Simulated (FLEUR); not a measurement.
**Si under changes of volume**

One of the cells (20.165 Å³/atom); the others are scaled copies at fixed shape and fractional positions:

```
Si
1.0
     0.00000    2.72185    2.72185
     2.72185    0.00000    2.72185
     2.72185    2.72185    0.00000
Si
2
Direct
  0.50000 0.50000 0.50000
  0.75000 0.75000 0.75000
```

* Program: FLEUR MaX-R8.1 (patched build s14)
* Functional: revPBE
* Potentials or basis: all-electron
* Basis: FLAPW
* Kmax: 4.15 1/bohr
* k mesh: 8 × 8 × 8
* Occupations: fermi-dirac, width 0.05 eV
* Spin: no spin polarisation

| volume (Å³/atom) | energy over the lowest point (meV/atom) | gap on the mesh (eV) |
| --- | --- | --- |
| 18.955 | 46.58 | 0.56 |
| 19.358 | 26.43 | 0.60 |
| 20.165 | 3.47 | 0.67 |
| 20.971 | 0.00 | 0.73 |
| 21.375 | ? | ? |

Task: What does the run at 21.375 Å³/atom give?

Result: Energy over the lowest point 4.43 meV/atom; gap on the mesh 0.76 eV.

Worked out: A Birch-Murnaghan fit of order 2 (a polynomial in V^(-2/3)) to the other rows has its minimum at 20.72 Å³/atom with B0 = V·E''(V) = 87 GPa. It gives 4.51 meV/atom at 21.375 Å³/atom, against the run's 4.43. A straight line through the other rows of the gap, of slope 1.68 eV per unit of ln V, extrapolates to 0.76 eV, against the run's 0.76.

Energies are extrapolated to zero smearing.

Caveats: the plane-wave cutoff is short for the semicore states, which can make moduli rough.

A mesh can miss the band edges.

Timing: 5 timed runs behind this (revPBE equation of state; inputs of 2 atoms) took 8.5 to 11 s of wall time each (median 10 s), on one thread of Intel Xeon Platinum 8581C (Emerald Rapids). Launch command: `inpgen -f crystal.txt -profile fastHighL; fleur`. The hosts were shared with other jobs, which can slow a run.
